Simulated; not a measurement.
# Al2GaN3: Y on a Al site, part 2 of 3

What does Y on a Al site do to the electrons of Al2GaN3 (Cm host)? The defect is relaxed in a supercell and its densities are compared with the perfect crystal's.

DFT PBE, scalar-relativistic, plane waves, PAW.

## Step 4: The neutral defect

Contents of input.yaml:

```yaml
crystal:
  lattice:
    - [1.0e-06, -6.264317, -1.0e-06]
    - [-3.843322, -1.566079, -7.167839]
    - [7.635524, -1.566079, -7.167839]
  atoms:
    - { symbol: "Y", position: [0.1006206372, 0.8538350668, 0.7529294187], spin: 0.2 }
    - { symbol: Al, position: [0.3483549319, 0.3630419752, 0.2498874653] }
    - { symbol: Al, position: [0.5956684848, 0.8658457092, 0.7506867114] }
    - { symbol: Al, position: [0.8439034761, 0.3622364619, 0.2498153729] }
    - { symbol: Al, position: [0.1947875667, 0.7231218695, 0.4925523748] }
    - { symbol: Al, position: [0.4446114513, 0.2242406481, 0.001486993] }
    - { symbol: Al, position: [0.6943512283, 0.7242303136, 0.5003917941] }
    - { symbol: Al, position: [0.943586964, 0.2223071649, 0.0018057153] }
    - { symbol: Al, position: [0.1115940585, 0.5447294689, 0.006850559] }
    - { symbol: Al, position: [0.6107038012, 0.5555634609, 0.0016466115] }
    - { symbol: Al, position: [0.3637064345, 0.0589177091, 0.4952005635] }
    - { symbol: Al, position: [0.8587161832, 0.0584448072, 0.4948209203] }
    - { symbol: Al, position: [0.0281141812, 0.3894946336, 0.4966419174] }
    - { symbol: Al, position: [0.5280706128, 0.3896645799, 0.4983558688] }
    - { symbol: Al, position: [0.2830130597, 0.8920665202, 1.0032958003] }
    - { symbol: Al, position: [0.7711425763, 0.8908103661, 1.0013627911] }
    - { symbol: Ga, position: [0.0127592035, 0.6948124044, 0.2441900344] }
    - { symbol: Ga, position: [0.5155463369, 0.6924272045, 0.2499747872] }
    - { symbol: Ga, position: [0.2667085082, 0.2005019858, 0.7502388134] }
    - { symbol: Ga, position: [0.759713413, 0.1951765681, 0.748293242] }
    - { symbol: Ga, position: [0.1788061633, 0.0314437191, 0.2512360249] }
    - { symbol: Ga, position: [0.6794516059, 0.031316576, 0.2472418793] }
    - { symbol: Ga, position: [0.4344533731, 0.5269381987, 0.7483930741] }
    - { symbol: Ga, position: [0.9261252221, 0.5217537766, 0.7492490545] }
    - { symbol: "N", position: [0.0475858268, 0.7609829492, 0.0484577863] }
    - { symbol: "N", position: [0.5470556785, 0.7566898854, 0.0593346123] }
    - { symbol: "N", position: [0.2960052063, 0.2604576357, 0.5554097848] }
    - { symbol: "N", position: [0.7966432989, 0.2599554692, 0.5542668433] }
    - { symbol: "N", position: [0.2127596018, 0.0953692288, 0.0579104072] }
    - { symbol: "N", position: [0.7127657344, 0.0929485562, 0.0562736765] }
    - { symbol: "N", position: [0.4623557718, 0.5943713818, 0.5539823036] }
    - { symbol: "N", position: [0.9634042018, 0.592356893, 0.5546591638] }
    - { symbol: "N", position: [0.132414008, 0.9325915407, 0.5361281028], spin: 0.2 }
    - { symbol: "N", position: [0.3822873149, 0.4237592956, 0.0636581817] }
    - { symbol: "N", position: [0.6280407082, 0.9255258339, 0.5610860646] }
    - { symbol: "N", position: [0.8744144653, 0.4226456484, 0.0633116467] }
    - { symbol: "N", position: [0.2244758567, 0.7846404864, 0.307984672] }
    - { symbol: "N", position: [0.7257084287, 0.7860367435, 0.313933737] }
    - { symbol: "N", position: [0.4787405116, 0.2880783968, 0.8151313289] }
    - { symbol: "N", position: [0.9719534936, 0.2792213195, 0.8150023138] }
    - { symbol: "N", position: [0.145123, 0.5824235442, 0.8252594132], spin: 0.2 }
    - { symbol: "N", position: [0.3928802542, 0.1266760207, 0.3103514851] }
    - { symbol: "N", position: [0.6393351847, 0.6267457385, 0.8128920808] }
    - { symbol: "N", position: [0.8870441672, 0.1261264475, 0.3100305034] }
    - { symbol: "N", position: [0.0596421172, 0.4478220954, 0.3085259011] }
    - { symbol: "N", position: [0.5596526007, 0.4469125045, 0.3123486131] }
    - { symbol: "N", position: [0.3311213235, 0.9607472166, 0.8203237735], spin: 0.2 }
    - { symbol: "N", position: [0.7818057544, 0.9567235613, 0.8188655714], spin: 0.2 }
magnetization:
  spin_polarized: true
basis:
  ecutwfc: 420
  fft_grid_basis: typed
kpoints:
  mp_grid: { grid: [2, 2, 1] }
hamiltonian:
  xc: pbe
  pseudopotentials: { kind: paw }
scf:
  occupations: { method: gaussian, width: 0.05 }
output:
  forces: true
  stress: false
  eigenvalues: true
  bader: true
  write_density: true
  volumetric_format: npy
  populations: true
```

On the command line:

```
dft run input.yaml --threads 4 --pin off --max-ram 10240MiB --backend cpu --events-out ev --progress --plain --runs-dir out
```

What it wrote:

```text
Warning: RAYON_NUM_THREADS=4 ignored (pool sized by the plan → 4); use --threads N
[... 11 set-up lines as earlier in the session ...]
Crystal: 48 atoms, lattice volume = 515.419 Å³
Basis set: ecut = 420 eV, 10085 PW (Γ), exchange–correlation on 90×120×144 points (8 copies of the dense FFT grid, shifted against one another)
Bands: 189, of which v1, the nominal top of the filled ones, is band 140 counted from 1 (139 counted from 0)
[... 2 set-up lines as earlier in the session ...]
Magnetic group: BNS 1.1 (UNI 1), of the structure as read, at distance tolerance 8.0e-5 Å
k-points: 4
[... 9 set-up lines as earlier in the session ...]
Initial density: superposition of atomic densities (chi_scale 0.1, normalization cell, long waves kept (reshape's long-wave potential 0.33 eV rms))
Starting moments: Σ|m| = 1 μB on 5 of 48 sites
[... 2 set-up lines as earlier in the session ...]
SCF iter   1: F=—  HF=-51440.143139 eV  |F-HF|=—  |Δ(HF+E_count)|=         —  Δρ=6.12e-2 (↑5.98e-2 ↓6.12e-2)  dr2=8.52e1  dr2_m=9.00e-2  M=0.000 μB ∫|m|=0.086 μB  β_m=0.30  ethr=3.10e-3  ⟨swp⟩=5.9  Hψ=5932  notcnv=0  defer=78
Mixer restart at iter 1: flushing history
preconditioner: auto → Resta (q_TF=auto, 2.464 Å⁻¹)  ε∞=3.9  [insulator: Δε(μ)=2.233 eV  Ē_g=16.084 eV  σ=0.050 eV  W_gap=1.00  n_scr=138 (ndim 8)  ℏωp=27.3 eV  f_vac=0.000  D(μ)=0.00/eV (n_scr^D=0)  ε∞_Penn≈3.9]
spin=Collinear: Resta preconditioning applied to the charge; magnetization (m = ρ↑ − ρ↓) channel mixes plain (no charge-response kernel on spin).
SCF iter   2: F=—  HF=-51432.560571 eV  |F-HF|=—  |Δ(HF+E_count)|=    7.58e0  Δρ=3.39e-2 (↑3.23e-2 ↓3.39e-2)  dr2=2.57e1  dr2_m=4.33e-2  M=0.000 μB ∫|m|=0.063 μB  β_m=0.45  ethr=3.10e-3  ⟨swp⟩=2.2  Hψ=2863  notcnv=0  defer=342
SCF iter   3: F=—  HF=-51438.767350 eV  |F-HF|=—  |Δ(HF+E_count)|=    6.21e0  Δρ=1.34e-2 (↑1.28e-2 ↓1.34e-2)  dr2=3.23e0  dr2_m=5.49e-3  M=0.000 μB ∫|m|=0.032 μB  β_m=0.68  ethr=3.10e-3  ⟨swp⟩=3.0  Hψ=2688  notcnv=0  defer=342
SCF iter   4: F=—  HF=-51439.913048 eV  |F-HF|=—  |Δ(HF+E_count)|=    1.15e0  Δρ=2.81e-3 (↑2.81e-3 ↓2.77e-3)  dr2=1.60e-1  dr2_m=9.62e-6  M=0.000 μB ∫|m|=0.006 μB  β_m=0.83  ethr=1.15e-3  ⟨swp⟩=3.1  Hψ=2407  notcnv=0  defer=338
SCF iter   5: F=—  HF=-51439.964803 eV  |F-HF|=—  |Δ(HF+E_count)|=   5.18e-2  Δρ=1.61e-3 (↑1.60e-3 ↓1.61e-3)  dr2=4.16e-2  dr2_m=1.37e-6  M=0.000 μB ∫|m|=0.001 μB  β_m=0.70  ethr=5.70e-5  ⟨swp⟩=2.0  Hψ=2612  notcnv=0  defer=338
SCF iter   6: F=—  HF=-51439.962321 eV  |F-HF|=—  |Δ(HF+E_count)|=   2.48e-3  Δρ=3.57e-4 (↑3.53e-4 ↓3.57e-4)  dr2=2.37e-3  dr2_m=3.53e-7  M=0.000 μB ∫|m|=0.001 μB  β_m=0.78  ethr=1.49e-5  ⟨swp⟩=2.0  Hψ=2616  notcnv=0  defer=338
SCF iter   7: F=—  HF=-51439.965346 eV  |F-HF|=—  |Δ(HF+E_count)|=   3.02e-3  Δρ=1.59e-4 (↑1.58e-4 ↓1.59e-4)  dr2=4.16e-4  dr2_m=2.15e-8  M=0.000 μB ∫|m|=0.000 μB  β_m=0.75  ethr=8.46e-7  ⟨swp⟩=2.0  Hψ=2624  notcnv=0  defer=338
SCF iter   8: F=—  HF=-51439.965419 eV  |F-HF|=—  |Δ(HF+E_count)|=   7.33e-5  Δρ=5.81e-5 (↑5.81e-5 ↓5.80e-5)  dr2=6.44e-5  dr2_m=9.04e-10  M=0.000 μB ∫|m|=0.000 μB  β_m=0.76  ethr=1.49e-7  ⟨swp⟩=2.0  Hψ=2590  notcnv=0  defer=338
SCF iter   9: F=—  HF=-51439.965322 eV  |F-HF|=—  |Δ(HF+E_count)|=   9.72e-5  Δρ=2.01e-5 (↑2.00e-5 ↓2.01e-5)  dr2=8.37e-6  dr2_m=4.65e-10  M=0.000 μB ∫|m|=0.000 μB  β_m=0.76  ethr=2.30e-8  ⟨swp⟩=2.0  Hψ=2608  notcnv=0  defer=338
SCF iter  10: F=—  HF=-51439.965325 eV  |F-HF|=—  |Δ(HF+E_count)|=   3.10e-6  Δρ=8.55e-6 (↑8.55e-6 ↓8.46e-6)  dr2=1.42e-6  dr2_m=4.58e-11  M=0.000 μB ∫|m|=0.000 μB  β_m=0.77  ethr=2.99e-9  ⟨swp⟩=2.0  Hψ=2572  notcnv=0  defer=338
SCF iter  11: F=—  HF=-51439.965326 eV  |F-HF|=—  |Δ(HF+E_count)|=   9.01e-7  Δρ=2.88e-6 (↑2.88e-6 ↓2.86e-6)  dr2=1.55e-7  dr2_m=1.33e-11  M=0.000 μB ∫|m|=0.000 μB  β_m=0.76  ethr=5.08e-10  ⟨swp⟩=2.0  Hψ=2371  notcnv=0  defer=338
SCF iter  12: F=-51439.965326 eV  HF=-51439.965326 eV  |F-HF|=5.54e-9  |Δ(HF+E_count)|=   2.78e-8  Δρ=1.04e-6 (↑1.01e-6 ↓1.04e-6)  dr2=1.81e-8  dr2_m=2.86e-12  M=0.000 μB ∫|m|=0.000 μB  ethr=3.57e-11  ⟨swp⟩=12.5  Hψ=8592  notcnv=0
SCF 1 converged in 12 iterations: F = -51439.965326 eV  dr2 = 1.81e-8
WARN: the starting moments were not kept: the SCF closed with an absolute magnetisation of 2.5e-6 μB, where they sum to 1 μB in size (5 sites). That is at most 0.1 of that sum. Measured as dr2_m measures the in/out step, that magnetisation stands 5.1e-13 eV from none, at or under the dr2_threshold of 1.0e-7 eV: it is no larger than a step whose dr2_m would equal this threshold. The system may hold no moment; this SCF shows only that its start led to no more than that. To try another start: raise the starting moments (crystal.atoms[].spin, magnetization.per_species, magnetization.initial_magnetization, or on a non-collinear deck that types none of these the spinor_matrix: blocks that start its atoms; where the total moment is fixed, keep their sum and leave initial_magnetization as it is; typed ones take the place of any that the run laid by itself, positive ones on a crystal's lanthanoids without a Hubbard term where scf.initial_density.shell_occupations: [] is typed) or, if the notice of its spin-set hold's release reads "site moments contracting" or "site moments show no strong build", lengthen the hold (scf.mixing.spin_hold: { on: { confirm: 4 } }). Each may lead to a state that holds a moment. A second SCF, from the converged charge density, with the starting moments and any scf.initial_density.shell_occupations laid on it anew, would have followed, and was not run: the deck does not ask for one (magnetization.retry_lost_moments is false, the default). To let it run, set magnetization.retry_lost_moments: true and run the deck again, where that key's refused combinations let it; where memory then withholds it, that run's warning says so.
SCF converged after 12 iterations
Magnetization: 0.0000 μB (140.0000 up, 140.0000 down)
Absolute magnetization: 0.0000 μB (∫|ρ↑−ρ↓|, with the PAW one-centre terms)
Spin contamination: 0.0000 ħ² per cell (⟨S²⟩ above its minimum at these occupations)
Per-site moments (μB) at R_I (Å): [(3.3597022209943105e-8, 0.8729520499771615), (2.0507331554417798e-10, 0.7680600178944016), (1.6638593113950347e-8, 0.7529360750423556), (5.557538529378585e-10, 0.7671726032898547), (1.1464231238838077e-8, 0.7702064949905295), (-6.940344299119689e-11, 0.7777378566877355), (2.567171119322296e-9, 0.7780907320167172), (3.461296436042882e-10, 0.7789040862635669), (8.703942247193577e-9, 0.7616534488201886), (1.4336023752060886e-9, 0.777445414012528), (1.1407910659123623e-8, 0.7716552895184629), (1.1856670906198325e-8, 0.7714093040860917), (1.5851974704723184e-9, 0.7812600397593397), (1.2346617883974365e-9, 0.7763708235804236), (8.503852999361561e-9, 0.7656498965228175), (6.518123475655937e-9, 0.7632515051142561), (-1.0404535118381386e-10, 0.7921340011697078), (6.165951110513644e-10, 0.7923149633537989), (6.950124689132232e-9, 0.78480218629863), (6.6115182752808665e-9, 0.7806456726697584), (-2.3651615249079767e-10, 0.7973498034679576), (6.71390718518968e-10, 0.7916632458216941), (7.640203917346473e-9, 0.7783261274740646), (7.508481182289843e-9, 0.7821765244229499), (3.893101594876277e-8, 0.7886974831188512), (1.300912616377153e-8, 0.7756151735668879), (9.112153882927815e-9, 0.7817010811244223), (8.899121611047225e-9, 0.7812600397593397), (8.445062531462712e-9, 0.7774048697416432), (1.0570337229131842e-8, 0.7743581149584648), (1.1459928548718685e-8, 0.7823734685616304), (1.2390771698601492e-8, 0.7830765448209712), (-3.0299763516500117e-7, 0.7726999889640634), (1.0157366784369756e-8, 0.7771757117259211), (2.7935656040627408e-8, 0.7851347092348359), (9.451188731598103e-9, 0.7777869779335506), (5.330325249854769e-10, 0.7702064949905295), (-1.2953095838766456e-8, 0.7780907320167172), (8.288205195567555e-9, 0.7777378566877355), (1.0168634329966165e-8, 0.7798063172327805), (-2.718962061231154e-7, 0.7616534488201886), (7.0828522771863965e-9, 0.7680600178944016), (1.573595069601454e-8, 0.7772857550117148), (8.263101701850168e-9, 0.7671726032898547), (3.725254040044409e-10, 0.7796472738430542), (4.890976253824042e-9, 0.7755927122203503), (-2.452469031012952e-7, 0.758092388594974), (-2.0044574882412013e-7, 0.7529360750423556)]
Free energy (F): -51439.965326 eV
Harris-Foulkes:  -51439.965326 eV  (|F-HF|=5.54e-9)
Internal energy: -51439.965326 eV  (E = F + TS)
E sigma→0 (E₀):  -51439.965326 eV
Fermi energy:    10.257018 eV
--- Per-component energies (eV) ---
  E_band       = 111.122972
  E_kinetic    = 4838.946924
  E_local      = -23833.260796  (includes V_loc(G=0)·N_el)
  E_nonlocal   = 4727.028667
  E_hartree    = 10642.320633
  E_xc         = -2803.035808
  E_vxc        = -2983.576928  (∫ρ·V_xc dr)
  E_paw        = -28845.611887  (= ΣΔE_a)
  E_vpaw       = -3922.664124  (= ΣTr[D̂ρ^β])
  E_aug_tail   = 0.001726  (compensation charges beyond the density's cutoff)
  E_ewald      = -16166.354786
  E_smearing   = -0.000000  (= −TS)
  E_closure    = -0.000000  (closes the sum)
  Σ components = -51439.965326   (vs F -51439.965326, Δ=0.00e0)
--- Forces (eV/Å), atoms counted from 1 ---
  atom   1  Y     -0.01488093    -0.00609808     0.01333167
  atom   2  Al     0.00712081    -0.00333788    -0.01735093
  atom   3  Al    -0.00802888    -0.00110006     0.00111078
  atom   4  Al     0.01023654     0.00147379    -0.01552197
  atom   5  Al     0.01192313     0.01317312     0.01498380
  atom   6  Al    -0.00382999    -0.00708066    -0.00058993
  atom   7  Al     0.01368106    -0.00832403     0.02067709
  atom   8  Al    -0.00366552     0.00154792     0.00671513
  atom   9  Al     0.01782153    -0.00292038    -0.01071140
  atom  10  Al     0.00497207     0.00304225    -0.00099276
  atom  11  Al    -0.00712699     0.00546463    -0.02383397
  atom  12  Al     0.00177770    -0.00491582    -0.01031403
  atom  13  Al    -0.00282457    -0.00921273    -0.00280290
  atom  14  Al     0.00443017     0.00770232     0.00102516
  atom  15  Al     0.00861031    -0.00022582     0.00116877
  atom  16  Al     0.00759980     0.00162872    -0.00858272
  atom  17  Ga     0.02432731    -0.00108369     0.00123511
  atom  18  Ga     0.02017807     0.00028956     0.00636097
  atom  19  Ga    -0.02326914     0.00345647     0.01914072
  atom  20  Ga    -0.00952936    -0.00468206     0.01456158
  atom  21  Ga     0.01248408     0.00044362    -0.00733995
  atom  22  Ga     0.00205447     0.00056249    -0.00013456
  atom  23  Ga    -0.01759461    -0.00495690     0.01495230
  atom  24  Ga    -0.02995073     0.00331217     0.01782180
  atom  25  N     -0.00337799    -0.00442977     0.00764978
  atom  26  N     -0.02405635    -0.00192489    -0.01198177
  atom  27  N      0.00695065     0.00090177    -0.00568225
  atom  28  N      0.00612493     0.00097806    -0.01426491
  atom  29  N     -0.00636858     0.00979691    -0.00252749
  atom  30  N     -0.00663512     0.00156432     0.00414604
  atom  31  N     -0.00045025    -0.00023868    -0.02408708
  atom  32  N      0.00266215    -0.00697900    -0.02578738
  atom  33  N      0.00262334    -0.00349177    -0.00438778
  atom  34  N     -0.01086759     0.00580690    -0.00113716
  atom  35  N     -0.00005727    -0.00756812    -0.01001130
  atom  36  N     -0.01203498     0.00124956    -0.00475372
  atom  37  N     -0.00812381     0.00138529     0.00659399
  atom  38  N     -0.00571944    -0.00016988     0.00397230
  atom  39  N      0.01393350    -0.00790249     0.00066795
  atom  40  N      0.01624107     0.00914694    -0.00969448
  atom  41  N      0.01472241     0.00067025    -0.01125952
  atom  42  N      0.01054751     0.00535288     0.01798236
  atom  43  N      0.00689395     0.00078853    -0.00320662
  atom  44  N      0.00799890    -0.00184121     0.01133569
  atom  45  N     -0.01270092     0.00352650     0.00938261
  atom  46  N     -0.01218613    -0.00131925     0.01758409
  atom  47  N     -0.00240082    -0.00356788     0.00622994
  atom  48  N     -0.01036978     0.01010117     0.00840858
  max |Σ_I F_I| component: 1.34e-4 eV/Å
--- Band table (eV; the first three rows and the last of 8) ---
[... 4 lines left out ...]
--- Löwdin populations: 48 sites ---
  site symbol       q [e]    m [muB]
     0      Y     10.1082     0.0000
     1     Al      1.8834    -0.0000
     2     Al      1.9074     0.0000
     3     Al      1.8841    -0.0000
     4     Al      1.8988     0.0000
     5     Al      1.8701    -0.0000
     6     Al      1.8905    -0.0000
     7     Al      1.8749    -0.0000
     8     Al      1.9021     0.0000
     9     Al      1.8861    -0.0000
    10     Al      1.9050     0.0000
    11     Al      1.9032     0.0000
    12     Al      1.8910    -0.0000
    13     Al      1.8901    -0.0000
    14     Al      1.8840     0.0000
    15     Al      1.8834     0.0000
    16     Ga     12.2509     0.0000
    17     Ga     12.2502     0.0000
    18     Ga     12.2398     0.0000
    19     Ga     12.2489     0.0000
    20     Ga     12.2303     0.0000
    21     Ga     12.2456     0.0000
    22     Ga     12.2637     0.0000
    23     Ga     12.2575     0.0000
    24      N      5.9472     0.0000
    25      N      5.9705     0.0000
    26      N      5.9569     0.0000
    27      N      5.9594     0.0000
    28      N      5.9649     0.0000
    29      N      5.9652     0.0000
    30      N      5.9539     0.0000
    31      N      5.9540     0.0000
    32      N      5.9698    -0.0000
    33      N      6.0361     0.0000
    34      N      6.0178     0.0000
    35      N      6.0348     0.0000
    36      N      5.8284     0.0000
    37      N      5.8186    -0.0000
    38      N      5.8197     0.0000
    39      N      5.8183     0.0000
    40      N      5.8163    -0.0000
    41      N      5.9061     0.0000
    42      N      5.8864     0.0000
    43      N      5.9072     0.0000
    44      N      5.9602    -0.0000
    45      N      5.9718     0.0000
    46      N      5.8884    -0.0000
    47      N      5.8898    -0.0000
  spilling = 0.004675 (of n_electrons = 280.000000)
--- Bader charges: 48 sites ---
  site symbol  charge [e]  shift [e]    m [muB]
     0      Y      1.8842     0.0005     0.0000
     1     Al      2.4416     0.0014     0.0000
     2     Al      2.4360     0.0015     0.0000
     3     Al      2.4413     0.0013     0.0000
     4     Al      2.4321     0.0013     0.0000
     5     Al      2.4388     0.0013     0.0000
     6     Al      2.4343     0.0012     0.0000
     7     Al      2.4381     0.0012     0.0000
     8     Al      2.4373     0.0013     0.0000
     9     Al      2.4363     0.0012     0.0000
    10     Al      2.4316     0.0013     0.0000
    11     Al      2.4328     0.0013     0.0000
    12     Al      2.4333     0.0012     0.0000
    13     Al      2.4348     0.0012     0.0000
    14     Al      2.4381     0.0013     0.0000
    15     Al      2.4394     0.0014     0.0000
    16     Ga      1.5559     0.0124     0.0000
    17     Ga      1.5677     0.0134     0.0000
    18     Ga      1.5698     0.0130     0.0000
    19     Ga      1.5690     0.0137     0.0000
    20     Ga      1.5814     0.0126     0.0000
    21     Ga      1.5700     0.0133     0.0000
    22     Ga      1.5475     0.0134     0.0000
    23     Ga      1.5514     0.0129     0.0000
    24      N     -2.2161     0.0019     0.0000
    25      N     -2.2189     0.0023     0.0000
    26      N     -2.2198     0.0019     0.0000
    27      N     -2.2209     0.0020     0.0000
    28      N     -2.2203     0.0019     0.0000
    29      N     -2.2134     0.0023     0.0000
    30      N     -2.2131     0.0020     0.0000
    31      N     -2.2140     0.0020     0.0000
    32      N     -2.3046     0.0011     0.0000
    33      N     -2.4320     0.0012     0.0000
    34      N     -2.4321     0.0009     0.0000
    35      N     -2.4313     0.0012     0.0000
    36      N     -1.8014     0.0097     0.0000
    37      N     -1.7908     0.0096     0.0000
    38      N     -1.7824     0.0107     0.0000
    39      N     -1.7860     0.0099     0.0000
    40      N     -1.8545     0.0069     0.0000
    41      N     -2.0113     0.0059     0.0000
    42      N     -2.0025     0.0054     0.0000
    43      N     -2.0125     0.0058     0.0000
    44      N     -2.2125     0.0021     0.0000
    45      N     -2.2197     0.0023     0.0000
    46      N     -2.0670     0.0027     0.0000
    47      N     -2.0659     0.0030     0.0000
  estimated error of the sums over rays = 5.3e-4 e
```

Run time: 2.6 min. Hardware: 4 threads of Arm Neoverse V2, shared host; peak memory 2.3 GiB.

Density of the defect cell less that of the perfect one in a lattice plane of the grid's cell (edges 6.26 and 8.28 Å, at 0.748 of the third edge), which holds Y and Al and Ga.

Ten even steps from ' ' (-7.26 e/Å³) to '@' (6.01 e/Å³):
```
++****++++++++++++++++++++++++++++++
**##%%##++++++++++++++++++++++++++++
##%%%%%%**++++++++++++++++++++++++++
**######**++++++++++++++++++++++++++
++++++++++++++++++++++++++++++++++++
++++++++++++++++++++++++++++++++++++
++++++++++++++++++++++++++++++++++++
++++++++++++++++++++++++++++++++====
==++++++++++++--==++++++++++++++==  
++++++++++++++++##**++++++++++++@@@@
++++++++++++++++++++++++++++++++++++
++++++++++++++++++++++++++++++++++++
++++++++++++++++++++++++++++++++++++
++++++++++++++++++++++++++++++++++++
++++++++**##++++++++++++++**++++++++
++++++++==****++++++++++++##====++++
++++++++--::++++++++++++++++====++++
++++++++++++++++++++++++++++++++++++
++++++++++++++++++++++++++++++++++++
++++++++++++++++++++++++++++++++++++
```
Columns run along the first of these edges and rows up along the second, over one cell in 18 and 20 even steps from the bottom left corner. Atoms in the plane (fractional): Y at (0.10, 0.85), Al at (0.60, 0.87), Ga at (0.27, 0.20), Ga at (0.76, 0.20), Ga at (0.43, 0.53), Ga at (0.93, 0.52).

(Continued in part 3 of 3.)
